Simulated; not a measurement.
# VAs2: one candidate structure, part 2 of 2

Aim: relax VAs2 from this start, structure listed in a database for this formula (C2/m, No. 12), and see where it ends.

DFT PBE, scalar-relativistic, plane waves, PAW. Earlier steps stand in the parts before.

## Step 3: Relaxing cell and atoms

The input, input.yaml:

```yaml
crystal:
  lattice:
    - [4.5200522924, -1.64323666, 0.0]
    - [4.5200522924, 1.64323666, 0.0]
    - [-3.7322230736, 0.0, 6.4756594476]
  atoms:
    - { symbol: V, position: [0.84537099, 0.84537099, 0.80539727] }
    - { symbol: V, position: [0.15462901, 0.15462901, 0.19460273] }
    - { symbol: As, position: [0.59590507, 0.59590507, 0.89546922] }
    - { symbol: As, position: [0.40409493, 0.40409493, 0.10453078] }
    - { symbol: As, position: [0.14758329, 0.14758329, 0.53483008] }
    - { symbol: As, position: [0.85241671, 0.85241671, 0.46516992] }
basis:
  ecutwfc: 420
kpoints:
  mp_grid: { grid: [12, 12, 6] }
hamiltonian:
  xc: pbe
scf:
  occupations: { method: gaussian, width: 0.1 }
output:
  forces: true
  stress: true
  eigenvalues: true
relax:
  adjacent_minimum: "off"
  f_tol: 0.01
  max_steps: 80
  cell: { stress_tol: 0.05 }
```

Launch:

```sh
dft run input.yaml --threads 4 --pin off --max-ram 10240MiB --backend cpu --events-out ev --progress --plain --runs-dir out
```

Output:

```text
Warning: RAYON_NUM_THREADS=4 ignored (pool sized by the plan → 4); use --threads N
Engine: dft, x86_64-unknown-linux-gnu
Pseudopotentials: kind: paw
Pseudopotential: V, paw, valence charge 13, recommended cutoff 420 eV (normal), V.paw
Pseudopotential: As, paw, valence charge 15, recommended cutoff 420 eV (normal), As.paw
Functional definition: PBE
  parameter kappa = 0.804
  parameter beta = 0.06672455060314922
  exchange = pbe_x(kappa = kappa, mu = beta*pi^2/3)
  correlation = pbe_c(beta = beta)
Crystal: 6 atoms, lattice volume = 96.196 Å³
Basis set: ecut = 420 eV, 1891 PW (Γ), exchange–correlation on 72×72×100 points (8 copies of the dense FFT grid, shifted against one another)
Bands: 52, of which v1, the nominal top of the filled ones, is band 43 counted from 1 (42 counted from 0)
Symmetry: 4 space group operations
Space group: C2/m (ITA 12), of the structure as read, at distance tolerance 4.6e-5 Å
k-points: 242 of 864
Non-local potential: V, projectors of the file, l = 0: 3, l = 1: 2, l = 2: 3, l = 3: 1
Non-local potential: As, projectors of the file, l = 0: 2, l = 1: 2, l = 2: 3, l = 3: 1
PAW form: soft (Blöchl's): semilocal exchange-correlation on the pseudo side does not see the compensation charge
PAW one-centre angular grid: V, 590 points (default); XC on 64 Gauss nodes
PAW one-centre angular grid: As, 590 points (default); XC on 64 Gauss nodes
Initial density: superposition of atomic densities (neutral atoms: chi_scale 0, normalization atom), corrected by the library's trained network
Initial wavefunctions: pseudopotential atomic-orbital guess
Functional: x = pbe(κ = 0.804, μ = 0.2195149727645171), c = pbe(β = 0.06672455060314922)
SCF iter   1: F=—  HF=-25251.744714 eV  |F-HF|=—  |Δ(HF+E_count)|=         —  Δρ=5.54e-3  dr2=1.07e-2  ethr=1.77e-3  ⟨swp⟩=6.0  Hψ=41547  notcnv=0
preconditioner: auto → Kerker (q_TF=auto, 2.678 Å⁻¹)  [metal: Δε(μ)=0.026 eV  Ē_g=7.147 eV  σ=0.100 eV  W_gap=0.14  n_scr=30 (ndim 8)  ℏωp=20.7 eV  f_vac=0.000  D(μ)=0.91/eV (n_scr^D=2)]
SCF iter   2: F=—  HF=-25251.746291 eV  |F-HF|=—  |Δ(HF+E_count)|=   1.58e-3  Δρ=3.03e-3  dr2=3.65e-3  ethr=1.25e-5  ⟨swp⟩=2.0  Hψ=15996  notcnv=0
SCF iter   3: F=—  HF=-25251.747416 eV  |F-HF|=—  |Δ(HF+E_count)|=   1.13e-3  Δρ=4.73e-4  dr2=2.33e-4  ethr=4.24e-6  ⟨swp⟩=2.0  Hψ=15215  notcnv=0
SCF iter   4: F=—  HF=-25251.747416 eV  |F-HF|=—  |Δ(HF+E_count)|=   3.24e-8  Δρ=1.19e-4  dr2=1.97e-5  ethr=2.71e-7  ⟨swp⟩=2.0  Hψ=18054  notcnv=0
SCF iter   5: F=—  HF=-25251.747395 eV  |F-HF|=—  |Δ(HF+E_count)|=   2.18e-5  Δρ=6.95e-5  dr2=5.28e-6  ethr=2.29e-8  ⟨swp⟩=2.0  Hψ=20449  notcnv=0
SCF iter   6: F=—  HF=-25251.747394 eV  |F-HF|=—  |Δ(HF+E_count)|=   3.05e-7  Δρ=1.74e-5  dr2=3.94e-7  ethr=6.14e-9  ⟨swp⟩=2.0  Hψ=18053  notcnv=0
SCF iter   7: F=-25251.747394 eV  HF=-25251.747394 eV  |F-HF|=1.09e-8  |Δ(HF+E_count)|=   3.93e-8  Δρ=3.82e-6  dr2=2.08e-8  ethr=1.16e-10  ⟨swp⟩=7.2  Hψ=45102  notcnv=0
SCF 1 converged in 7 iterations: F = -25251.747394 eV  dr2 = 2.08e-8
relax step   1: F+E_penalty+E_count = -25251.74739433 eV  Δ(F+E_penalty+E_count) = +0.000e0 eV  max|allowed force component| = 1.281e-1 eV/Å  Δτ_max = 0.0000 Å  P = +1.878 GPa  Ω = 96.196 Å³  (7 SCF iters, dr2 threshold 1.00e-7 eV, accepted)
Crystal: 6 atoms, lattice volume = 97.251 Å³
Basis set: ecut = 420 eV, 1921 PW (Γ), exchange–correlation on 72×72×100 points (8 copies of the dense FFT grid, shifted against one another)
Initial density: handed on by an earlier stage of this run
Initial wavefunctions: those handed on with the density
iter 1 solved again at ethr=1.55e-5 eV; its pass at ethr=3.10e-3 eV (dr2=1.33e-2 eV) is discarded
SCF iter   1: F=—  HF=-25251.756206 eV  |F-HF|=—  |Δ(HF+E_count)|=         —  Δρ=2.96e-3  dr2=1.18e-2  ethr=1.55e-5  ⟨swp⟩=1.0  Hψ=52876  notcnv=0
preconditioner: auto → Kerker (q_TF=auto, 2.673 Å⁻¹)  [metal: Δε(μ)=0.009 eV  Ē_g=7.071 eV  σ=0.100 eV  W_gap=0.05  n_scr=30 (ndim 8)  ℏωp=20.6 eV  f_vac=0.000  D(μ)=0.91/eV (n_scr^D=2)]
SCF iter   2: F=—  HF=-25251.754998 eV  |F-HF|=—  |Δ(HF+E_count)|=   1.21e-3  Δρ=1.56e-3  dr2=3.73e-3  ethr=1.38e-5  ⟨swp⟩=1.0  Hψ=12591  notcnv=0
SCF iter   3: F=—  HF=-25251.754390 eV  |F-HF|=—  |Δ(HF+E_count)|=   6.08e-4  Δρ=2.46e-4  dr2=1.12e-4  ethr=4.34e-6  ⟨swp⟩=2.0  Hψ=13552  notcnv=0
SCF iter   4: F=—  HF=-25251.754390 eV  |F-HF|=—  |Δ(HF+E_count)|=   5.45e-7  Δρ=9.16e-5  dr2=9.19e-6  ethr=1.30e-7  ⟨swp⟩=2.0  Hψ=18619  notcnv=0
SCF iter   5: F=—  HF=-25251.754384 eV  |F-HF|=—  |Δ(HF+E_count)|=   5.43e-6  Δρ=4.24e-5  dr2=2.24e-6  ethr=1.07e-8  ⟨swp⟩=2.0  Hψ=18394  notcnv=0
SCF iter   6: F=-25251.754384 eV  HF=-25251.754384 eV  |F-HF|=2.96e-8  |Δ(HF+E_count)|=   9.27e-8  Δρ=1.28e-5  dr2=2.04e-7  ethr=6.98e-10  ⟨swp⟩=5.1  Hψ=49354  notcnv=0
SCF 2 converged in 6 iterations: F = -25251.754384 eV  dr2 = 2.04e-7
relax step   2: F+E_penalty+E_count = -25251.75438417 eV  Δ(F+E_penalty+E_count) = -6.990e-3 eV  max|allowed force component| = 1.055e-1 eV/Å  Δτ_max = 0.0229 Å  P = -0.136 GPa  Ω = 97.251 Å³  energy of the carried Pulay correction = -2.772e-4 eV  (6 SCF iters, dr2 threshold 6.00e-7 eV, accepted)
Crystal: 6 atoms, lattice volume = 97.491 Å³
Basis set: ecut = 420 eV, 1919 PW (Γ), exchange–correlation on 72×72×100 points (8 copies of the dense FFT grid, shifted against one another)
iter 1 solved again at ethr=2.96e-6 eV; its pass at ethr=3.10e-3 eV (dr2=2.55e-3 eV) is discarded
SCF iter   1: F=—  HF=-25251.759138 eV  |F-HF|=—  |Δ(HF+E_count)|=         —  Δρ=1.15e-3  dr2=2.52e-3  ethr=2.96e-6  ⟨swp⟩=2.0  Hψ=51488  notcnv=0
preconditioner: auto → Kerker (q_TF=auto, 2.672 Å⁻¹)  [metal: Δε(μ)=0.010 eV  Ē_g=7.060 eV  σ=0.100 eV  W_gap=0.05  n_scr=30 (ndim 8)  ℏωp=20.6 eV  f_vac=0.000  D(μ)=0.92/eV (n_scr^D=2)]
SCF iter   2: F=—  HF=-25251.758832 eV  |F-HF|=—  |Δ(HF+E_count)|=   3.06e-4  Δρ=6.40e-4  dr2=1.04e-3  ethr=2.93e-6  ⟨swp⟩=1.0  Hψ=12584  notcnv=0
SCF iter   3: F=—  HF=-25251.758626 eV  |F-HF|=—  |Δ(HF+E_count)|=   2.06e-4  Δρ=1.19e-4  dr2=6.71e-5  ethr=1.21e-6  ⟨swp⟩=2.0  Hψ=15085  notcnv=0
SCF iter   4: F=—  HF=-25251.758625 eV  |F-HF|=—  |Δ(HF+E_count)|=   1.62e-6  Δρ=5.75e-5  dr2=5.85e-6  ethr=7.80e-8  ⟨swp⟩=2.0  Hψ=20909  notcnv=0
SCF iter   5: F=—  HF=-25251.758622 eV  |F-HF|=—  |Δ(HF+E_count)|=   2.79e-6  Δρ=3.01e-5  dr2=1.56e-6  ethr=6.80e-9  ⟨swp⟩=2.0  Hψ=20854  notcnv=0
SCF iter   6: F=-25251.758622 eV  HF=-25251.758622 eV  |F-HF|=5.04e-8  |Δ(HF+E_count)|=   1.42e-7  Δρ=8.43e-6  dr2=1.25e-7  ethr=6.98e-10  ⟨swp⟩=5.1  Hψ=44411  notcnv=0
SCF 3 converged in 6 iterations: F = -25251.758622 eV  dr2 = 1.25e-7
relax step   3: F+E_penalty+E_count = -25251.75862168 eV  Δ(F+E_penalty+E_count) = -4.238e-3 eV  max|allowed force component| = 3.135e-2 eV/Å  Δτ_max = 0.0129 Å  P = -0.134 GPa  Ω = 97.491 Å³  energy of the carried Pulay correction = -3.401e-4 eV  (6 SCF iters, dr2 threshold 6.00e-7 eV, accepted)
Crystal: 6 atoms, lattice volume = 97.367 Å³
Basis set: ecut = 420 eV, 1915 PW (Γ), exchange–correlation on 72×72×100 points (8 copies of the dense FFT grid, shifted against one another)
iter 1 solved again at ethr=4.05e-7 eV; its pass at ethr=3.10e-3 eV (dr2=3.48e-4 eV) is discarded
SCF iter   1: F=—  HF=-25251.758809 eV  |F-HF|=—  |Δ(HF+E_count)|=         —  Δρ=3.53e-4  dr2=3.43e-4  ethr=4.05e-7  ⟨swp⟩=1.0  Hψ=39379  notcnv=0
preconditioner: auto → Kerker (q_TF=auto, 2.672 Å⁻¹)  [metal: Δε(μ)=0.009 eV  Ē_g=7.063 eV  σ=0.100 eV  W_gap=0.05  n_scr=30 (ndim 8)  ℏωp=20.6 eV  f_vac=0.000  D(μ)=0.92/eV (n_scr^D=2)]
SCF iter   2: F=—  HF=-25251.758801 eV  |F-HF|=—  |Δ(HF+E_count)|=   7.83e-6  Δρ=1.86e-4  dr2=1.30e-4  ethr=3.99e-7  ⟨swp⟩=1.0  Hψ=12584  notcnv=0
SCF iter   3: F=—  HF=-25251.758782 eV  |F-HF|=—  |Δ(HF+E_count)|=   1.84e-5  Δρ=3.29e-5  dr2=6.66e-6  ethr=1.51e-7  ⟨swp⟩=1.9  Hψ=13340  notcnv=0
SCF iter   4: F=—  HF=-25251.758771 eV  |F-HF|=—  |Δ(HF+E_count)|=   1.17e-5  Δρ=1.59e-5  dr2=4.69e-7  ethr=7.74e-9  ⟨swp⟩=2.8  Hψ=18572  notcnv=0
SCF iter   5: F=—  HF=-25251.758770 eV  |F-HF|=—  |Δ(HF+E_count)|=   1.85e-7  Δρ=7.62e-6  dr2=1.33e-7  ethr=5.45e-10  ⟨swp⟩=2.0  Hψ=20718  notcnv=0
SCF iter   6: F=-25251.758770 eV  HF=-25251.758770 eV  |F-HF|=5.04e-9  |Δ(HF+E_count)|=   2.03e-8  Δρ=2.95e-6  dr2=1.35e-8  ethr=1.32e-10  ⟨swp⟩=4.0  Hψ=37682  notcnv=0
SCF 4 converged in 6 iterations: F = -25251.758770 eV  dr2 = 1.35e-8
relax step   4: F+E_penalty+E_count = -25251.75877044 eV  Δ(F+E_penalty+E_count) = -1.488e-4 eV  max|allowed force component| = 1.657e-2 eV/Å  Δτ_max = 0.0008 Å  P = +0.021 GPa  Ω = 97.367 Å³  energy of the carried Pulay correction = -3.077e-4 eV  (6 SCF iters, dr2 threshold 1.14e-7 eV, accepted)
Crystal: 6 atoms, lattice volume = 97.385 Å³
iter 1 solved again at ethr=1.62e-8 eV; its pass at ethr=3.10e-3 eV (dr2=1.39e-5 eV) is discarded
SCF iter   1: F=—  HF=-25251.758784 eV  |F-HF|=—  |Δ(HF+E_count)|=         —  Δρ=8.03e-5  dr2=1.38e-5  ethr=1.62e-8  ⟨swp⟩=2.0  Hψ=42595  notcnv=0
preconditioner: auto → Kerker (q_TF=auto, 2.672 Å⁻¹)  [metal: Δε(μ)=0.007 eV  Ē_g=7.064 eV  σ=0.100 eV  W_gap=0.04  n_scr=30 (ndim 8)  ℏωp=20.6 eV  f_vac=0.000  D(μ)=0.92/eV (n_scr^D=2)]
SCF iter   2: F=—  HF=-25251.758788 eV  |F-HF|=—  |Δ(HF+E_count)|=   4.24e-6  Δρ=4.88e-5  dr2=6.48e-6  ethr=1.60e-8  ⟨swp⟩=1.0  Hψ=12584  notcnv=0
SCF iter   3: F=—  HF=-25251.758787 eV  |F-HF|=—  |Δ(HF+E_count)|=   9.31e-7  Δρ=9.41e-6  dr2=3.35e-7  ethr=7.54e-9  ⟨swp⟩=2.0  Hψ=14889  notcnv=0
SCF iter   4: F=—  HF=-25251.758787 eV  |F-HF|=—  |Δ(HF+E_count)|=   7.33e-8  Δρ=6.37e-6  dr2=5.82e-8  ethr=3.89e-10  ⟨swp⟩=2.0  Hψ=20777  notcnv=0
iter 5 did not close the SCF: its close was put off for the readings that it lacked (scf_convergence_deferred on its scf_iter line)
SCF iter   5: F=-25251.758787 eV  HF=-25251.758787 eV  |F-HF|=1.31e-9  |Δ(HF+E_count)|=   1.01e-8  Δρ=1.32e-6  dr2=2.94e-9  ethr=6.76e-11  ⟨swp⟩=2.0  Hψ=21038  notcnv=0
SCF iter   6: F=-25251.758787 eV  HF=-25251.758787 eV  |F-HF|=1.13e-10  |Δ(HF+E_count)|=    0.00e0  Δρ=4.17e-7  dr2=2.86e-10  ethr=3.42e-12  ⟨swp⟩=2.0  Hψ=35391  notcnv=0
SCF 5 converged in 6 iterations: F = -25251.758787 eV  dr2 = 2.86e-10
relax step   5: F+E_penalty+E_count = -25251.75878715 eV  Δ(F+E_penalty+E_count) = -1.671e-5 eV  max|allowed force component| = 9.816e-4 eV/Å  Δτ_max = 0.0011 Å  P = +0.002 GPa  Ω = 97.385 Å³  energy of the carried Pulay correction = -3.123e-4 eV  (6 SCF iters, dr2 threshold 1.72e-8 eV, accepted)
Basis set: ecut = 420 eV, 1915 PW (Γ), exchange–correlation on 72×72×108 points (8 copies of the dense FFT grid, shifted against one another)
Initial wavefunctions: pseudopotential atomic-orbital guess (no wavefunctions were taken with the density)
iter 1 solved again at ethr=4.61e-8 eV; its pass at ethr=3.10e-3 eV (dr2=3.96e-5 eV) is discarded
SCF iter   1: F=—  HF=-25251.759093 eV  |F-HF|=—  |Δ(HF+E_count)|=         —  Δρ=5.99e-5  dr2=9.82e-8  ethr=4.61e-8  ⟨swp⟩=3.0  Hψ=69244  notcnv=0
SCF iter   2: F=—  HF=-25251.759101 eV  |F-HF|=—  |Δ(HF+E_count)|=   7.53e-6  Δρ=3.07e-5  dr2=3.40e-8  ethr=1.14e-10  ⟨swp⟩=2.0  Hψ=22763  notcnv=0
SCF iter   3: F=—  HF=-25251.759104 eV  |F-HF|=—  |Δ(HF+E_count)|=   3.62e-6  Δρ=7.41e-6  dr2=4.33e-9  ethr=3.96e-11  ⟨swp⟩=1.0  Hψ=12584  notcnv=0
SCF iter   4: F=—  HF=-25251.759104 eV  |F-HF|=—  |Δ(HF+E_count)|=   2.04e-7  Δρ=7.22e-7  dr2=2.11e-10  ethr=5.04e-12  ⟨swp⟩=2.3  Hψ=20405  notcnv=0
iter 5 did not close the SCF: its close was put off for the readings that it lacked (scf_convergence_deferred on its scf_iter line)
SCF iter   5: F=-25251.759104 eV  HF=-25251.759104 eV  |F-HF|=4.73e-11  |Δ(HF+E_count)|=   1.01e-9  Δρ=2.08e-7  dr2=3.73e-11  ethr=1.00e-12  ⟨swp⟩=1.0  Hψ=12584  notcnv=0
SCF iter   6: F=-25251.759104 eV  HF=-25251.759104 eV  |F-HF|=3.64e-12  |Δ(HF+E_count)|=  5.09e-11  Δρ=3.21e-8  dr2=2.97e-12  ethr=1.00e-12  ⟨swp⟩=2.4  Hψ=35446  notcnv=0
SCF 6 converged in 6 iterations: F = -25251.759104 eV  dr2 = 2.97e-12
relax step   6: F+E_penalty+E_count = -25251.75910447 eV  Δ(F+E_penalty+E_count) = -3.173e-4 eV  max|allowed force component| = 9.641e-4 eV/Å  Δτ_max = 0.0000 Å  P = +0.003 GPa  Ω = 97.385 Å³  stress off target by 8.08e-3 GPa  SCF on the basis re-selected at this cell (its energy is not comparable with the rows above)  (6 SCF iters)
basis re-selected at this cell: Δ(F+E_penalty+E_count) = -3.173e-4 eV, ΔP = +0.001 GPa vs the last step (what re-selecting the basis moved, of the pressure what is left beyond the Pulay correction that the steps carried, after the strain that the cell walked since its last selection, with what the two solves' SCF thresholds leave and, on support functions, any second-order correction that the steps lacked; it is no measure of the basis error at this ecutwfc). The dense FFT grid was sized anew with the basis: this SCF ran on 36×36×54 points, the steps before it on 36×36×50, so part of this shift can come from that change (see relax.cell in the input reference). This SCF's stress stands 8.08e-3 GPa from its target on what of the cell is left free (relax.cell.stress_tol is 5.00e-2 GPa) and its largest allowed force component is 9.64e-4 eV/Å (relax.f_tol is 1.00e-2 eV/Å): within both
SCF converged after 6 iterations
Free energy (F): -25251.759104 eV
Harris-Foulkes:  -25251.759104 eV  (|F-HF|=3.64e-12)
Internal energy: -25251.754485 eV  (E = F + TS)
E sigma→0 (E₀):  -25251.756795 eV
Entropy (-TS):   -0.004619 eV (-0.770 meV/atom)
Fermi energy:    14.381623 eV
--- Per-component energies (eV) ---
  E_band       = -1049.820106
  E_kinetic    = 1089.540449
  E_local      = -7671.727819  (includes V_loc(G=0)·N_el)
  E_nonlocal   = -2772.014481
  E_hartree    = 4213.754896
  E_xc         = -580.948551
  E_vxc        = -652.343637  (∫ρ·V_xc dr)
  E_paw        = -9568.298560  (= ΣΔE_a)
  E_vpaw       = 529.215075  (= ΣTr[D̂ρ^β])
  E_aug_tail   = 0.000566  (compensation charges beyond the density's cutoff)
  E_ewald      = -9962.060985
  E_smearing   = -0.004619  (= −TS)
  E_closure    = -0.000000  (closes the sum)
  Σ components = -25251.759104   (vs F -25251.759104, Δ=0.00e0)
--- Forces (eV/Å), atoms counted from 1 ---
  atom   1  V      0.00068060    -0.00000000     0.00087394
  atom   2  V     -0.00068060     0.00000000    -0.00087394
  atom   3  As     0.00023711    -0.00000000     0.00004656
  atom   4  As    -0.00023711     0.00000000    -0.00004656
  atom   5  As    -0.00045883    -0.00000000    -0.00096414
  atom   6  As     0.00045883     0.00000000     0.00096414
  max |Σ_I F_I| component: 5.42e-20 eV/Å
--- Stress (GPa, compression-positive) ---
       -0.003063       0.000000       0.005542
        0.000000       0.005538      -0.000000
        0.005542      -0.000000       0.005324
  P = ⅓ Tr σ = 0.0026 GPa (0.026 kbar)
--- Band table (eV; the first three rows and the last of 242) ---
  k-point 0: bands = ["-49.8453", "-49.8315", "-23.7529", "-23.7258", "-23.7231", "-23.7081", "-23.6886", "-23.6024", "-21.4238", "-21.3861", "-21.3615", "-21.3606", "-21.3209", "-21.2985", "-21.2775", "-21.2774", "-21.2758", "-21.2504", "-21.1340", "-21.1293", "-21.1230", "-21.1162", "-21.1012", "-21.1008", "-21.0980", "-21.0962", "-21.0916", "-21.0712", "-0.0096", "2.0326", "4.2960", "5.8770", "8.2541", "9.2614", "9.7988", "11.6770", "12.7820", "12.8445", "12.9023", "12.9588", "13.5514", "13.5998", "13.8865", "14.7818", "15.3964", "16.3106", "16.7285", "16.7454", "17.0258", "17.3189", "18.1266", "18.2227"]
  k-point 1: bands = ["-49.8453", "-49.8315", "-23.7529", "-23.7256", "-23.7229", "-23.7083", "-23.6889", "-23.6024", "-21.4238", "-21.3861", "-21.3614", "-21.3607", "-21.3208", "-21.2985", "-21.2775", "-21.2774", "-21.2757", "-21.2504", "-21.1340", "-21.1293", "-21.1230", "-21.1162", "-21.1012", "-21.1008", "-21.0981", "-21.0963", "-21.0916", "-21.0712", "0.0633", "1.8237", "4.4488", "5.9014", "8.3353", "9.2992", "9.7543", "11.8145", "12.3637", "12.7038", "13.0161", "13.0887", "13.5294", "13.5892", "13.8058", "14.8320", "15.4794", "16.1985", "16.3164", "16.7738", "17.2090", "17.2241", "18.1089", "18.3818"]
  k-point 2: bands = ["-49.8452", "-49.8316", "-23.7527", "-23.7252", "-23.7226", "-23.7086", "-23.6895", "-23.6022", "-21.4238", "-21.3861", "-21.3614", "-21.3608", "-21.3208", "-21.2985", "-21.2774", "-21.2774", "-21.2756", "-21.2504", "-21.1342", "-21.1294", "-21.1230", "-21.1162", "-21.1012", "-21.1008", "-21.0981", "-21.0964", "-21.0916", "-21.0712", "0.2572", "1.4082", "4.6947", "5.9482", "8.5745", "9.3774", "9.6888", "11.5276", "12.2192", "12.6449", "13.0057", "13.0618", "13.5525", "13.6299", "13.7873", "14.7362", "15.6762", "15.9214", "16.0585", "16.6999", "17.0011", "17.3215", "18.1241", "18.6673"]
  k-point 241: bands = ["-49.8452", "-49.8315", "-23.7524", "-23.7274", "-23.7222", "-23.7076", "-23.6908", "-23.6029", "-21.4393", "-21.4193", "-21.3505", "-21.3258", "-21.3108", "-21.3081", "-21.2812", "-21.2742", "-21.2643", "-21.2578", "-21.1379", "-21.1316", "-21.1217", "-21.1131", "-21.1029", "-21.1016", "-21.0999", "-21.0973", "-21.0828", "-21.0753", "1.6084", "1.7744", "3.2815", "3.4479", "8.4017", "8.6008", "12.4072", "12.6230", "12.8416", "12.9499", "13.2144", "13.4149", "13.8728", "13.8979", "14.4001", "14.6397", "15.4383", "15.8940", "15.9330", "16.5456", "16.7993", "17.5704", "18.2067", "18.3987"]
--- Relaxed structure (5 steps of the walk, 5 accepted, 1 SCFs on fresh bases) ---
  F+E_penalty+E_count = -25251.75910447 eV   max|allowed force component| = 9.641e-4 eV/Å   (the final SCF, on the basis selected at the relaxed cell)
  cell:  # Å, volume = 97.3850 Å³
    - [4.555087725760384, -1.642056092497183, 0.007548288766150805]
    - [4.555087725760384, 1.642056092497183, 0.007548288766150802]
    - [-3.750337887328402, -5.324448285847248e-18, 6.503728853528079]
  atoms:
    - { symbol: V, position: [0.8457855789748958, 0.8457855789748958, 0.8059748614364124] }
    - { symbol: V, position: [0.15421442102510396, 0.15421442102510396, 0.19402513856358758] }
    - { symbol: As, position: [0.595834252725113, 0.595834252725113, 0.8939534509529116] }
    - { symbol: As, position: [0.40416574727488686, 0.40416574727488686, 0.10604654904708812] }
    - { symbol: As, position: [0.14757061439235253, 0.14757061439235253, 0.5342857458671201] }
    - { symbol: As, position: [0.8524293856076474, 0.8524293856076474, 0.4657142541328798] }
```

Wall time 2.1 min (4 threads of Intel Xeon Platinum 8259CL at 2.50GHz (Skylake/Cascade Lake), shared host); peak memory 1.2 GiB.

Step by step:

| step | E - E(step 1) (eV/cell) | largest force component (eV/Å) | pressure (GPa) | volume (Å³) |
| --- | --- | --- | --- | --- |
| 1 | 0.0000 | 0.1281 | 1.88 | 96.20 |
| 2 | -0.0070 | 0.1055 | -0.14 | 97.25 |
| 3 | -0.0112 | 0.0313 | -0.13 | 97.49 |
| 4 | -0.0114 | 0.0166 | 0.02 | 97.37 |
| 5 | -0.0114 | 0.0010 | 0.00 | 97.38 |
| 6 | -0.0117 | 0.0010 | 0.00 | 97.38 |

Step 1 is the start. Step 6 repeats the geometry before it on a plane-wave basis chosen anew for that cell, so its energy need not be comparable with the rows above.

Lengths and angles in the start's conventional setting:

|  | before | after | change |
| --- | --- | --- | --- |
| a (Å) | 9.040 | 9.110 | +0.8 % |
| b (Å) | 3.286 | 3.284 | -0.1 % |
| c (Å) | 7.474 | 7.508 | +0.4 % |
| β (°) | 119.96 | 119.87 | -0.1 % |
| volume (Å³/atom) | 16.03 | 16.23 | +1.2 % |
| shortest distance (Å) | 2.450 | 2.473 | +0.9 % |
| space group (0.01 Å) | C2/m | C2/m | same |

The run keeps the 4 symmetry operations of the start, so it could not have lowered the symmetry.

## Step 4: Results

This closing draws on all 2 parts. Changes of volume or cell count from the first structure of part 1.

Formation energies count from the elements, computed with the same settings in runs not shown here.

| quantity | value |
| --- | --- |
| cell (conventional) | a = 9.110 Å, b = 3.284 Å, c = 7.508 Å, α = 90.00°, β = 119.87°, γ = 90.00° |
| space group | C2/m (No. 12) |
| volume | 16.23 Å³/atom |
| gap on the mesh | none (metal) |
| formation energy from the elements | -0.398 eV/atom |

In words: The space group stayed C2/m, and from the first guess the volume went from 16.03 to 16.23 Å³/atom. With -0.40 eV/atom it lies under the elements, which doesn't yet make it stable against other compounds of them.
